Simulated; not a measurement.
**The first electron to leave Co**

Aim: remove one electron from each of the outer sub-shells of Co ([Ar] 3d8 4s1) in turn, let the ion relax, and find the cheapest removal. The parent's configuration is the lowest that an earlier search found at this level.

Method: scalar-relativistic Kohn-Sham, PBEsol, spin-polarised, spherical densities, finite nucleus; open shells are filled with parallel spins first. Code: a radial shooting solver on a logarithmic mesh, Libxc functionals.

5 further runs of the same task are left out: 5 set aside as unsound or not needed.

**What was measured.**

NIST reports: ionisation energy of Co 7.88101 eV.

The runs below are set against these values where they give the same quantity.

## Step 1: The atom as given

```
element            : cobalt (Z = 27)
charge             : 0
electrons          : 27
configuration      : [Ar] 3d8 4s1
nuclear rms radius : 3.7875 fm
```

The outer shells:

Co
```
[Ar] core
3d [↑↓][↑↓][↑↓][↑ ][↑ ]
4s [↑ ]
```

In the logs a row gives level, spin channel, occupation and eigenvalue; Etot, Ekin, Encl (electron-nucleus), Eh (Hartree) and Exc are energies, all in hartree; err is the last residual, it the number of iterations.

## Step 2: The parent, Co

Input:

```text
Z 27
configuration [Ar] 3d8 4s1
relativity scalar-relativistic
functional pbe_sol,pbe_sol
spin polarised
nucleus finite rms 3.7875 fm
c 137.035999084
```

Log:

```text
1s      1   1.0000        -278.57908106
2s      1   1.0000         -32.81616550
2p      1   3.0000         -28.08763751
3s      1   1.0000          -3.60475511
3p      1   3.0000          -2.26337940
3d      1   5.0000          -0.18314152
4s      1   1.0000          -0.17936606
1s      2   1.0000        -278.57793029
2s      2   1.0000         -32.78101429
2p      2   3.0000         -28.06079395
3s      2   1.0000          -3.53061091
3p      2   3.0000          -2.19001825
3d      2   3.0000          -0.11205964
4s      2   0.0000          -0.12788891
Etot -1391.9898050401525
Ekin 1409.7751677718932
Encl -3340.3919304271767
Eh 596.9393368775602
Exc -58.312379262429246
err 3.129223536616219e-09
it 16
```

The top filled level is 3d down, -3.049 eV.

From the orbitals of this run (lengths in bohr):

| level | occupation | energy (eV) | <r> | outermost maximum (interpolated) | 90 % within | nodes |
| --- | --- | --- | --- | --- | --- | --- |
| 3s up | 1 | -98.090 | 0.7772 | 0.670 | 1.17 | 2 |
| 3s down | 1 | -96.073 | 0.7781 | 0.670 | 1.17 | 2 |
| 3p up | 3 | -61.590 | 0.8223 | 0.680 | 1.27 | 1 |
| 3p down | 3 | -59.593 | 0.8237 | 0.680 | 1.28 | 1 |
| 3d up | 5 | -4.984 | 1.172 | 0.675 | 2.14 | 0 |
| 4s up | 1 | -4.881 | 3.017 | 2.41 | 4.65 | 3 |
| 4s down | 0 | -3.480 | 3.188 | 2.46 | 5.00 | 3 |
| 3d down | 3 | -3.049 | 1.207 | 0.678 | 2.22 | 0 |

The radial density on a logarithmic grid:

| r (bohr) | 4πr²ρ (e/bohr) |
| --- | --- |
| 0.00185 | 0.5924 |
| 0.00281 | 1.272 |
| 0.00423 | 2.622 |
| 0.00641 | 5.269 |
| 0.00971 | 9.968 |
| 0.0147 | 17.22 |
| 0.0221 | 25.79 |
| 0.0336 | 32.08 |
| 0.0509 | 31.04 |
| 0.0765 | 25.96 |
| 0.116 | 29.08 |
| 0.176 | 36.63 |
| 0.266 | 26.63 |
| 0.401 | 14.61 |
| 0.607 | 18.26 |
| 0.921 | 13.94 |
| 1.38 | 5.108 |
| 2.10 | 1.619 |
| 3.18 | 0.5810 |
| 4.82 | 0.1201 |
| 7.25 | 0.009139 |

## Step 3: Remove 3d: [Ar] 3d7 4s1

Changes since step 2:

```diff
@@ -1,3 +1,3 @@
 Z 27
-configuration [Ar] 3d8 4s1
+configuration [Ar] 3d7 4s1
 relativity scalar-relativistic
```

Log:

```text
1s      1   1.0000        -279.07316299
2s      1   1.0000         -33.33524836
2p      1   3.0000         -28.60257278
3s      1   1.0000          -4.12324155
3p      1   3.0000          -2.77726340
3d      1   5.0000          -0.66839432
4s      1   1.0000          -0.49622649
1s      2   1.0000        -279.07141291
2s      2   1.0000         -33.27698184
2p      2   3.0000         -28.55810033
3s      2   1.0000          -4.00155353
3p      2   3.0000          -2.65695708
3d      2   2.0000          -0.55140061
4s      2   0.0000          -0.41964699
Etot -1391.6708688581987
Ekin 1409.498671774641
Encl -3327.228140091676
Eh 584.0324125073184
Exc -57.97381304848227
err 5.093627237162743e-09
it 15
```

E − E(parent) = 8.679 eV.

## Step 4: Remove 4s: [Ar] 3d8

Changes since step 3:

```diff
@@ -1,3 +1,3 @@
 Z 27
-configuration [Ar] 3d7 4s1
+configuration [Ar] 3d8
 relativity scalar-relativistic
```

Log:

```text
1s      1   1.0000        -278.87653406
2s      1   1.0000         -33.10400603
2p      1   3.0000         -28.37619608
3s      1   1.0000          -3.90257759
3p      1   3.0000          -2.56231814
3d      1   5.0000          -0.47798175
1s      2   1.0000        -278.87657674
2s      2   1.0000         -33.06817319
2p      2   3.0000         -28.34906739
3s      2   1.0000          -3.82736170
3p      2   3.0000          -2.48851051
3d      2   3.0000          -0.41254369
Etot -1391.6936561128416
Ekin 1409.4848809773598
Encl -3332.127891988508
Eh 589.1070275399657
Exc -58.15767264165899
err 4.127169595705643e-09
it 16
```

E − E(parent) = 8.059 eV.

## Step 5: Remove 3p: [Ne] 3s2 3p5 3d8 4s1

Changes since step 4:

```diff
@@ -1,3 +1,3 @@
 Z 27
-configuration [Ar] 3d8
+configuration [Ne] 3s2 3p5 3d8 4s1
 relativity scalar-relativistic
```

Log:

```text
1s      1   1.0000        -279.28054618
2s      1   1.0000         -33.40967773
2p      1   3.0000         -28.69567068
3s      1   1.0000          -4.17619123
3p      1   3.0000          -2.82835758
3d      1   5.0000          -0.70462300
4s      1   1.0000          -0.49845465
1s      2   1.0000        -279.25936403
2s      2   1.0000         -33.35343452
2p      2   3.0000         -28.64234868
3s      2   1.0000          -4.03555146
3p      2   2.0000          -2.69130457
3d      2   3.0000          -0.58200471
4s      2   0.0000          -0.43144467
Etot -1389.564266757775
Ekin 1407.3578353237976
Encl -3321.4305445045293
Eh 582.3207131686602
Exc -57.81227074570343
err 5.028281592870391e-09
it 15
```

E − E(parent) = 66.002 eV.

## Step 6: Remove 3s: [Ne] 3s1 3p6 3d8 4s1

Changes since step 5:

```diff
@@ -1,3 +1,3 @@
 Z 27
-configuration [Ne] 3s2 3p5 3d8 4s1
+configuration [Ne] 3s1 3p6 3d8 4s1
 relativity scalar-relativistic
```

Log:

```text
1s      1   1.0000        -279.28712286
2s      1   1.0000         -33.42304879
2p      1   3.0000         -28.70267541
3s      1   1.0000          -4.18630279
3p      1   3.0000          -2.83689830
3d      1   5.0000          -0.71155726
4s      1   1.0000          -0.49772287
1s      2   1.0000        -279.26142522
2s      2   1.0000         -33.36052952
2p      2   3.0000         -28.64963704
3s      2   0.0000          -4.04006436
3p      2   3.0000          -2.69641182
3d      2   3.0000          -0.58751545
4s      2   0.0000          -0.43195428
Etot -1388.2202787678054
Ekin 1405.9323200370586
Encl -3318.521330109071
Eh 582.1388768522424
Exc -57.770145548035416
err 4.888827654183721e-09
it 15
```

E − E(parent) = 102.57 eV.

## Step 7: Ion rearranged (move 3d to 4p after a removal): [Ar] 3d7 4p1

Changes since step 6:

```diff
@@ -1,3 +1,3 @@
 Z 27
-configuration [Ne] 3s1 3p6 3d8 4s1
+configuration [Ar] 3d7 4p1
 relativity scalar-relativistic
```

Log:

```text
1s      1   1.0000        -279.12901955
2s      1   1.0000         -33.38798616
2p      1   3.0000         -28.65554150
3s      1   1.0000          -4.17972660
3p      1   3.0000          -2.83360627
3d      1   5.0000          -0.72126560
4p      1   1.0000          -0.32213820
1s      2   1.0000        -279.12805607
2s      2   1.0000         -33.32983509
2p      2   3.0000         -28.61097366
3s      2   1.0000          -4.05818075
3p      2   3.0000          -2.71381308
3d      2   2.0000          -0.60694117
4p      2   0.0000          -0.26074503
Etot -1391.4663143756054
Ekin 1409.290402436972
Encl -3325.4576548648074
Eh 582.619317146934
Exc -57.918379094703944
err 9.67179920785415e-10
it 16
```

E − E(parent) = 14.245 eV.

## Step 8: All runs together

| case | final configuration | Δ-SCF (eV) | −ε of the level emptied (eV) |
| --- | --- | --- | --- |
| remove 4s | [Ar] 3d8 | 8.059 | 4.881 |
| remove 3d | [Ar] 3d7 4s1 | 8.679 | 3.049 |
| ion rearranged (move 3d to 4p after a removal) | [Ar] 3d7 4p1 | 14.245 | - |
| remove 3p | [Ne] 3s2 3p5 3d8 4s1 | 66.002 | 59.593 |
| remove 3s | [Ne] 3s1 3p6 3d8 4s1 | 102.57 | 96.073 |

**Reading.** The 4s electron leaves first, at 8.059 eV; the next cheapest, 3d, costs 8.679 eV. The highest eigenvalue of the parent belongs to 3d down, so the eigenvalues alone would have pointed elsewhere. NIST lists 7.881 eV (measured); its ground configuration differs from the one found lowest here for the parent. Open shells are spherical and high-spin; term and fine-structure splittings are not resolved.

Cost: 6 timed runs behind this needed 0.12 to 0.15 s of wall time each (median 0.13 s), on one thread (processor not recorded).
